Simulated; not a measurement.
# GdIrSi3 (I4mm): the equilibrium volume

At what volume is GdIrSi3 (I4mm) free of pressure?

Computed with an electronic-structure code (DFT r²SCAN, scalar-relativistic, plane waves, PAW, unless a step's input says otherwise).

3 further runs of the same task are left out: 1 that didn't finish, 2 set aside as unsound or not needed.

### Step 1. The starting structure

It takes space group I4mm (No. 107, tetragonal). The conventional cell has a = 4.226 Å, b = 4.226 Å, c = 9.860 Å, α = 90.00°, β = 90.00°, γ = 90.00°. Gd (site symmetry 4mm) has 12 Si at 3.10 to 3.37 Å and 5 Ir at 3.35 to 3.41 Å in its first shell of neighbours. Around Ir (site symmetry 4mm) lie 5 Si at 2.35 to 2.38 Å. Si (site symmetry 4mm) has 1 Ir at 2.35 Å and 4 Si at 2.58 Å and 4 Gd at 3.10 Å in its first shell of neighbours. Si (site symmetry 2mm) is surrounded by 2 Ir at 2.38 Å and 2 Si at 2.58 Å and 4 Gd at 3.13 to 3.37 Å.

Structure file:

```
Gd Ir Si
1.0
    -2.11285    2.11285    4.92982
     2.11285   -2.11285    4.92982
     2.11285    2.11285   -4.92982
Gd Ir Si
1 1 3
Direct
  0.00066 0.00066 0.00000
  0.34615 0.34615 0.00000
  0.58482 0.58482 0.00000
  0.23494 0.73494 0.50000
  0.73494 0.23494 0.50000
```

Starting moments: Gd 7.00 μB.

### Step 2. At the starting volume (r²SCAN, 6×6×6 mesh)

Input file input.yaml:

```yaml
crystal:
  lattice:
    - [-2.11285347, 2.11285347, 4.92982354]
    - [2.11285347, -2.11285347, 4.92982354]
    - [2.11285347, 2.11285347, -4.92982354]
  atoms:
    - { symbol: Gd, position: [0.00066, 0.00066, 0.0], spin: 7.0 }
    - { symbol: Ir, position: [0.346152, 0.346152, 0.0] }
    - { symbol: Si, position: [0.584823, 0.584823, 0.0] }
    - { symbol: Si, position: [0.234945, 0.734945, 0.5] }
    - { symbol: Si, position: [0.734945, 0.234945, 0.5] }
basis:
  ecutwfc: 500
kpoints:
  mp_grid: { grid: [6, 6, 6] }
hamiltonian:
  xc: r2scan
scf:
  occupations: { method: gaussian, width: 0.1 }
  lower_state_search: "off"
output:
  forces: true
  stress: true
  eigenvalues: true
  populations: true
  hubbard: { sites: [{ species: Gd, l: f }] }
magnetization:
  spin_polarized: true
```

Command:

```bash
dft run input.yaml --threads 8 --pin off --max-ram 14336MiB --backend cpu --events-out ev --progress --plain --runs-dir out
```

Log:

```text
Warning: RAYON_NUM_THREADS=8 ignored (pool sized by the plan → 8); use --threads N
Gd: projections on atomic orbitals take those of the free atom [Kr 4d10] 4f7 5s2 5p6 5d1 6s2, of charge +0.00 (hamiltonian.pseudopotentials.projection_atoms); the dataset's partial waves leave at most 2.5e-4 of an orbital's norm unspanned inside its sphere
Engine: dft, aarch64-unknown-linux-gnu
Pseudopotentials: kind: paw
Pseudopotential: Gd, paw, valence charge 18, recommended cutoff 500 eV (meta_gga), Gd.paw
Pseudopotential: Ir, paw, valence charge 17, recommended cutoff 500 eV (meta_gga), Ir.paw
Pseudopotential: Si, paw, valence charge 4, recommended cutoff 500 eV (meta_gga), Si.paw
Functional definition: r2SCAN
  parameter k0 = 0.174
  parameter k1 = 0.065
  parameter a1 = 4.9479
  exchange = r2scan_x(k0 = k0, k1 = k1, a1 = a1)
  correlation = r2scan_c
Crystal: 5 atoms, lattice volume = 88.030 Å³
Basis set: ecut = 500 eV, 2257 PW (Γ), exchange–correlation on 180×180×180 points (64 copies of the dense FFT grid, shifted against one another)
Bands: 33, of which v1, the nominal top of the filled ones, is band 24 counted from 1 (23 counted from 0)
Symmetry: 8 space group operations
Space group: I4mm (ITA 107), of the structure as read, at distance tolerance 4.4e-5 Å
Magnetic group: BNS 107.227 (UNI 887), of the structure as read, at distance tolerance 4.4e-5 Å
k-points: 30 of 216 (time reversal used)
Non-local potential: Gd, projectors of the file, l = 0: 3, l = 1: 2, l = 2: 2, l = 3: 3
Non-local potential: Ir, projectors of the file, l = 0: 3, l = 1: 2, l = 2: 2, l = 3: 1
Non-local potential: Si, projectors of the file, l = 0: 2, l = 1: 2, l = 2: 2
PAW form: soft (Blöchl's): semilocal exchange-correlation on the pseudo side does not see the compensation charge
PAW frozen core: Gd, regenerated for the run's functional (the file was generated under x = pbe(κ = 0.804, μ = 0.2195149727645171), c = pbe(β = 0.06672455060314922))
PAW frozen core: Ir, regenerated for the run's functional (the file was generated under x = pbe(κ = 0.804, μ = 0.2195149727645171), c = pbe(β = 0.06672455060314922))
PAW frozen core: Si, regenerated for the run's functional (the file was generated under x = pbe(κ = 0.804, μ = 0.2195149727645171), c = pbe(β = 0.06672455060314922))
PAW one-centre angular grid: Gd, 2702 points (default); XC on 224 Gauss nodes
PAW one-centre angular grid: Ir, 590 points (default); XC on 160 Gauss nodes
PAW one-centre angular grid: Si, 302 points (default); XC on 160 Gauss nodes
Initial density: superposition of atomic densities (chi_scale 0.1, normalization cell, long waves kept (reshape's long-wave potential 0.00 eV rms))
Starting moments: Σ|m| = 7 μB on 1 of 5 sites
Initial wavefunctions: pseudopotential atomic-orbital guess
Functional: x = r2scan, c = r2scan; τ floored in thin density (d = 2e-4 eV/Å³)
SCF iter   1: F=-23128.563731 eV  HF=-23213.853662 eV  |F-HF|=8.53e1  |Δ(HF+E_count)|=         —  Δρ=1.62e-1 (↑1.62e-1 ↓1.17e-1)  dr2=8.24e1  dr2_τ=7.54e-1  dr2_m=3.41e0  M=4.966 μB ∫|m|=5.020 μB  β_m=0.30  ethr=3.10e-3  ⟨swp⟩=6.2  Hψ=8587  notcnv=0
preconditioner: auto → Kerker (q_TF=auto, 2.457 Å⁻¹)  [metal: Δε(μ)=0.001 eV  Ē_g=7.638 eV  σ=0.100 eV  W_gap=0.01  n_scr=22 (ndim 8)  ℏωp=23.1 eV  f_vac=0.000  D(μ)=24.71/eV (n_scr^D=558)]
spin=Collinear: Kerker preconditioning applied to the charge; magnetization (m = ρ↑ − ρ↓) channel mixes plain (no charge-response kernel on spin).
SCF iter   2: F=-22937.006331 eV  HF=-23224.596604 eV  |F-HF|=2.88e2  |Δ(HF+E_count)|=    1.07e1  Δρ=3.22e-1 (↑3.22e-1 ↓2.00e-1)  dr2=2.44e2  dr2_τ=6.68e-1  dr2_m=4.30e0  M=3.692 μB ∫|m|=3.787 μB  β_m=0.30  ethr=3.10e-3  ⟨swp⟩=6.1  Hψ=5911  notcnv=0  defer=122  κ⁻¹=1.0e0(r=1)
SCF iter   3: F=-23215.298881 eV  HF=-23211.908254 eV  |F-HF|=3.39e0  |Δ(HF+E_count)|=    1.27e1  Δρ=1.66e-1 (↑1.51e-1 ↓1.66e-1)  dr2=8.38e-1  dr2_τ=5.78e-1  dr2_m=2.02e1  M=6.824 μB ∫|m|=7.154 μB  β_m=1.00  ethr=3.10e-3  ⟨swp⟩=4.3  Hψ=5413  notcnv=0  defer=149  κ⁻¹=3.3e-3(r=2)
SCF iter   4: F=-23215.415532 eV  HF=-23207.411319 eV  |F-HF|=8.00e0  |Δ(HF+E_count)|=    4.50e0  Δρ=2.63e-2 (↑1.65e-2 ↓2.63e-2)  dr2=4.58e-1  dr2_τ=6.83e-2  dr2_m=2.89e-1  M=6.805 μB ∫|m|=7.183 μB  β_m=1.00  ethr=1.78e-3  ⟨swp⟩=3.0  Hψ=4770  notcnv=0  defer=146  κ⁻¹=5.4e-5(r=3)
SCF iter   5: F=-23215.709497 eV  HF=-23210.536636 eV  |F-HF|=5.17e0  |Δ(HF+E_count)|=    3.13e0  Δρ=1.14e-2 (↑4.07e-3 ↓1.14e-2)  dr2=2.14e-1  dr2_τ=2.49e-3  dr2_m=2.87e-2  M=6.885 μB ∫|m|=7.238 μB  β_m=1.20  ethr=9.74e-4  ⟨swp⟩=2.6  Hψ=4208  notcnv=0  defer=158
Mixer restart at iter 5: flushing history
spin-set hold released at iteration 5 (site moments contracting): the magnetisation degrees of freedom join the quasi-Newton model from the next iteration; the mixer history was flushed
SCF iter   6: F=-23215.955317 eV  HF=-23212.866201 eV  |F-HF|=3.09e0  |Δ(HF+E_count)|=    2.33e0  Δρ=5.02e-3 (↑5.02e-3 ↓3.62e-3)  dr2=9.77e-2  dr2_τ=1.79e-3  dr2_m=1.17e-3  M=6.905 μB ∫|m|=7.237 μB  β_m=1.20  ethr=4.55e-4  ⟨swp⟩=2.3  Hψ=3642  notcnv=0  defer=156  κ⁻¹=1.0e0(r=1)
SCF iter   7: F=-23216.160779 eV  HF=-23215.073006 eV  |F-HF|=1.09e0  |Δ(HF+E_count)|=    2.21e0  Δρ=3.61e-3 (↑3.35e-3 ↓3.61e-3)  dr2=5.29e-2  dr2_τ=2.47e-3  dr2_m=7.76e-4  M=6.933 μB ∫|m|=7.248 μB  β_m=1.20  ethr=2.08e-4  ⟨swp⟩=2.5  Hψ=4042  notcnv=0  defer=153  κ⁻¹=1.2e-1(r=2)
SCF iter   8: F=-23216.263083 eV  HF=-23216.269634 eV  |F-HF|=6.55e-3  |Δ(HF+E_count)|=    1.20e0  Δρ=2.37e-3 (↑2.37e-3 ↓1.54e-3)  dr2=1.52e-2  dr2_τ=1.83e-4  dr2_m=6.09e-4  M=6.965 μB ∫|m|=7.269 μB  β_m=1.20  ethr=1.13e-4  ⟨swp⟩=3.1  Hψ=4181  notcnv=0  defer=152  κ⁻¹=4.5e-2(r=3)
SCF iter   9: F=-23216.252306 eV  HF=-23216.104060 eV  |F-HF|=1.48e-1  |Δ(HF+E_count)|=   1.66e-1  Δρ=7.61e-4 (↑7.61e-4 ↓7.17e-4)  dr2=1.07e-3  dr2_τ=3.31e-4  dr2_m=2.61e-4  M=6.976 μB ∫|m|=7.282 μB  β_m=1.20  ethr=3.22e-5  ⟨swp⟩=2.2  Hψ=3974  notcnv=0  defer=151  κ⁻¹=1.4e-2(r=4)
SCF iter  10: F=-23216.264924 eV  HF=-23216.213260 eV  |F-HF|=5.17e-2  |Δ(HF+E_count)|=   1.09e-1  Δρ=5.46e-4 (↑5.46e-4 ↓2.80e-4)  dr2=4.33e-4  dr2_τ=6.66e-5  dr2_m=3.57e-5  M=6.969 μB ∫|m|=7.278 μB  β_m=1.20  ethr=2.27e-6  ⟨swp⟩=2.8  Hψ=3717  notcnv=0  defer=151  κ⁻¹=2.5e-3(r=5)
SCF iter  11: F=-23216.269179 eV  HF=-23216.258930 eV  |F-HF|=1.02e-2  |Δ(HF+E_count)|=   4.57e-2  Δρ=4.07e-4 (↑4.07e-4 ↓2.66e-4)  dr2=3.50e-4  dr2_τ=1.79e-5  dr2_m=8.09e-6  M=6.964 μB ∫|m|=7.275 μB  β_m=1.20  ethr=9.20e-7  ⟨swp⟩=3.0  Hψ=3725  notcnv=0  defer=147  κ⁻¹=1.6e-4(r=6)
SCF iter  12: F=-23216.269265 eV  HF=-23216.261206 eV  |F-HF|=8.06e-3  |Δ(HF+E_count)|=   2.28e-3  Δρ=1.88e-4 (↑1.22e-4 ↓1.88e-4)  dr2=9.60e-5  dr2_τ=1.05e-5  dr2_m=7.73e-6  M=6.956 μB ∫|m|=7.271 μB  β_m=1.20  ethr=7.45e-7  ⟨swp⟩=3.0  Hψ=3747  notcnv=0  defer=147  κ⁻¹=6.6e-5(r=7)
SCF iter  13: F=-23216.270080 eV  HF=-23216.268702 eV  |F-HF|=1.38e-3  |Δ(HF+E_count)|=   7.50e-3  Δρ=6.88e-5 (↑6.88e-5 ↓5.63e-5)  dr2=1.89e-5  dr2_τ=1.24e-6  dr2_m=5.70e-7  M=6.958 μB ∫|m|=7.272 μB  β_m=1.20  ethr=2.04e-7  ⟨swp⟩=3.0  Hψ=3331  notcnv=0  defer=145  κ⁻¹=5.7e-5(r=8)
SCF iter  14: F=-23216.270193 eV  HF=-23216.269948 eV  |F-HF|=2.45e-4  |Δ(HF+E_count)|=   1.25e-3  Δρ=4.97e-5 (↑3.97e-5 ↓4.97e-5)  dr2=4.18e-6  dr2_τ=7.18e-7  dr2_m=4.76e-8  M=6.960 μB ∫|m|=7.273 μB  β_m=1.20  ethr=4.03e-8  ⟨swp⟩=3.6  Hψ=4175  notcnv=0  defer=145  κ⁻¹=6.0e-5(r=8)
SCF iter  15: F=-23216.270172 eV  HF=-23216.269678 eV  |F-HF|=4.94e-4  |Δ(HF+E_count)|=   2.70e-4  Δρ=4.03e-5 (↑2.34e-5 ↓4.03e-5)  dr2=1.94e-6  dr2_τ=6.47e-7  dr2_m=1.24e-7  M=6.961 μB ∫|m|=7.273 μB  β_m=1.20  ethr=8.90e-9  ⟨swp⟩=2.0  Hψ=2993  notcnv=0  defer=145  κ⁻¹=1.2e-5(r=8)
SCF iter  16: F=-23216.270227 eV  HF=-23216.270227 eV  |F-HF|=1.74e-7  |Δ(HF+E_count)|=   5.49e-4  Δρ=1.37e-5 (↑1.03e-5 ↓1.37e-5)  dr2=2.32e-7  dr2_τ=7.47e-9  dr2_m=1.69e-8  M=6.960 μB ∫|m|=7.273 μB  β_m=1.20  ethr=4.13e-9  ⟨swp⟩=3.1  Hψ=4091  notcnv=0  defer=145  κ⁻¹=8.2e-6(r=8)
SCF iter  17: F=-23216.270227 eV  HF=-23216.270230 eV  |F-HF|=2.52e-6  |Δ(HF+E_count)|=   2.88e-6  Δρ=1.02e-5 (↑8.39e-6 ↓1.02e-5)  dr2=1.36e-7  dr2_τ=6.66e-9  dr2_m=8.55e-9  M=6.960 μB ∫|m|=7.273 μB  β_m=1.20  ethr=2.13e-10  ⟨swp⟩=12.1  Hψ=10111  notcnv=0  κ⁻¹=6.9e-5(r=8)
SCF iter  18: F=-23216.270227 eV  HF=-23216.270228 eV  |F-HF|=7.63e-7  |Δ(HF+E_count)|=   1.62e-6  Δρ=6.80e-6 (↑5.41e-6 ↓6.80e-6)  dr2=4.16e-8  dr2_τ=5.18e-9  dr2_m=1.19e-9  M=6.960 μB ∫|m|=7.273 μB  β_m=1.20  ethr=2.13e-10  ⟨swp⟩=4.5  Hψ=6568  notcnv=0  κ⁻¹=7.7e-5(r=8)
SCF iter  19: F=-23216.270227 eV  HF=-23216.270228 eV  |F-HF|=1.18e-7  |Δ(HF+E_count)|=   4.97e-7  Δρ=1.59e-6 (↑1.59e-6 ↓1.40e-6)  dr2=6.38e-9  dr2_τ=1.74e-10  dr2_m=1.58e-10  M=6.960 μB ∫|m|=7.273 μB  β_m=1.20  ethr=8.85e-11  ⟨swp⟩=5.4  Hψ=7636  notcnv=0  κ⁻¹=1.3e-5(r=8)
SCF iter  20: F=-23216.270227 eV  HF=-23216.270227 eV  |F-HF|=9.63e-8  |Δ(HF+E_count)|=   2.09e-7  Δρ=1.22e-6 (↑8.99e-7 ↓1.22e-6)  dr2=2.50e-9  dr2_τ=7.90e-11  dr2_m=8.83e-11  M=6.960 μB ∫|m|=7.273 μB  ethr=1.36e-11  ⟨swp⟩=4.3  Hψ=5857  notcnv=0
SCF 1 converged in 20 iterations: F = -23216.270227 eV  dr2 = 2.50e-9
this state was not tested for a lower state beside it, because the mixer in use, unlike msr1, does not test its closes by its own steps (another_mixer; see scf.mixing.algorithm and scf.lower_state_search)
SCF converged after 20 iterations
Magnetization: 6.9597 μB (26.9799 up, 20.0201 down)
Absolute magnetization: 7.2735 μB (∫|ρ↑−ρ↓|, with the PAW one-centre terms)
Spin contamination: 0.0901 ħ² per cell (⟨S²⟩ above its minimum at these occupations)
Per-site moments (μB) at R_I (Å): [(7.025298108636664, 1.2792087651978354), (-0.02965133216774834, 0.9706998791451553), (-0.017090028642019528, 0.9706998791451553), (-0.019833284990832794, 0.9819214156120247), (-0.019833284990832575, 0.9819214156120247)]
Free energy (F): -23216.270227 eV
Harris-Foulkes:  -23216.270227 eV  (|F-HF|=9.63e-8)
Internal energy: -23216.261244 eV  (E = F + TS)
E sigma→0 (E₀):  -23216.265736 eV
Entropy (-TS):   -0.008983 eV (-1.797 meV/atom)
Fermi energy:    14.014186 eV
--- Per-component energies (eV) ---
  E_band       = -221.834461
  E_kinetic    = 1151.628294
  E_local      = -4233.173156  (includes V_loc(G=0)·N_el)
  E_nonlocal   = 431.885100
  E_hartree    = 1749.828681
  E_xc         = -639.305942
  E_vxc        = -772.141713  (∫ρ·V_xc dr)
  E_paw        = -17276.194832  (= ΣΔE_a)
  E_vpaw       = -342.376622  (= ΣTr[D̂ρ^β])
  E_aug_tail   = 0.000003  (compensation charges beyond the density's cutoff)
  E_vtau       = 42.687627  (kinetic-family band-sum trace: ∫τ·v_τ [+ j·A + Jᵃ·Aᵃ] dr)
  E_ewald      = -4400.722525
  E_core_change = -0.206867  (= ΣΔE_core)
  E_smearing   = -0.008983  (= −TS)
  E_closure    = 0.000000  (closes the sum)
  Σ components = -23216.270227   (vs F -23216.270227, Δ=0.00e0)
--- Forces (eV/Å), atoms counted from 1 ---
  atom   1  Gd     0.00000000     0.00000000     0.11917902
  atom   2  Ir    -0.00000000     0.00000000    -0.09351626
  atom   3  Si     0.00000000    -0.00000000    -0.20544287
  atom   4  Si    -0.00000000     0.00000000     0.08989448
  atom   5  Si     0.00000000    -0.00000000     0.08989448
  max |Σ_I F_I| component: 8.84e-6 eV/Å
--- Stress (GPa, compression-positive) ---
       -3.444590      -0.000000      -0.000000
       -0.000000      -3.444590       0.000000
       -0.000000      -0.000000      -3.599893
  P = ⅓ Tr σ = -3.4964 GPa (-34.964 kbar)
--- Band table (eV; the first three rows and the last of 60) ---
  k-point 0 ↑: bands = ["-80.4133", "-36.7342", "-36.7281", "-36.7281", "-33.2621", "-10.0766", "-9.9662", "-9.9662", "1.0001", "6.5605", "6.8879", "8.0855", "8.0855", "8.3049", "8.3479", "8.3479", "8.3603", "8.4261", "8.4862", "8.4862", "9.1840", "10.4990", "10.5891", "10.8634", "12.1228", "12.1228", "14.0891", "14.0891", "14.5685", "16.0963", "16.3057", "17.6015", "17.6015"]
  k-point 1 ↑: bands = ["-80.4133", "-36.7340", "-36.7289", "-36.7288", "-33.2607", "-10.0713", "-9.9905", "-9.9858", "1.4965", "6.0691", "6.5766", "7.6978", "8.3061", "8.3096", "8.3458", "8.3619", "8.3760", "8.3925", "8.3998", "8.6161", "9.6004", "10.1166", "10.5997", "11.1635", "11.9461", "12.3498", "12.7327", "13.8717", "15.2885", "16.6940", "16.7902", "17.2624", "17.4919"]
  k-point 2 ↑: bands = ["-80.4133", "-36.7336", "-36.7302", "-36.7302", "-33.2582", "-10.0625", "-10.0300", "-10.0246", "2.8150", "5.1233", "6.1107", "7.4087", "8.3415", "8.3415", "8.3561", "8.3689", "8.3795", "8.3879", "8.4416", "8.8685", "9.2489", "9.5445", "10.3674", "11.3550", "11.4315", "11.4792", "12.2342", "16.2088", "16.2323", "16.6681", "17.3238", "17.4238", "17.7068"]
  k-point 29 ↓: bands = ["-80.4349", "-36.7631", "-36.7515", "-36.7515", "-29.5908", "-7.5529", "-7.3784", "-7.3784", "1.8055", "4.7777", "6.6265", "8.6217", "8.6217", "8.7005", "10.6325", "10.9730", "10.9730", "11.5689", "13.3572", "14.9938", "14.9938", "15.1145", "15.4029", "15.4718", "15.4817", "15.4817", "15.5800", "15.5800", "16.0245", "16.3469", "16.7556", "17.7256", "17.7256"]
--- Löwdin populations: 5 sites ---
  site symbol       q [e]    m [muB]
     0     Gd     17.6696     7.1300
     1     Ir     16.7274    -0.0378
     2     Si      4.1728    -0.0357
     3     Si      4.0148    -0.0427
     4     Si      4.0148    -0.0427
  spilling = 0.008524 (of n_electrons = 47.000000)
--- Occupation matrices: 1 shell (Löwdin-built; ε = 2.00e-2, provisional) ---
  Gd0 f_4F: site group C4v (4mm)
  Gd0 f_4F up     Tr n = 6.9946  λ = 0.999 0.999 0.999 0.999 0.999 0.999 0.999  [7× z3 0.14 E(0.57)]
  Gd0 f_4F dn     Tr n = 0.0975  λ = 0.006 0.006 0.016 0.016 0.016 0.017 0.021  [7× z3 0.14 E(0.57)]
  Tr n, λ and their labels are of the run-group-symmetrised matrices; stabiliser: 8 of 16 elements of G0×{1,Θ} (closed), max defect 2.7e-15 at τ = 4.2e-3
```

Wall time 13 s (8 threads of Arm Neoverse V2, shared host); peak memory 0.91 GiB.

This gives: volume 17.606 Å³/atom, pressure -3.50 GPa, metallic, spin moments in the atoms' spheres Gd 7.03 μB.

(Continued in part 2 of 2.)
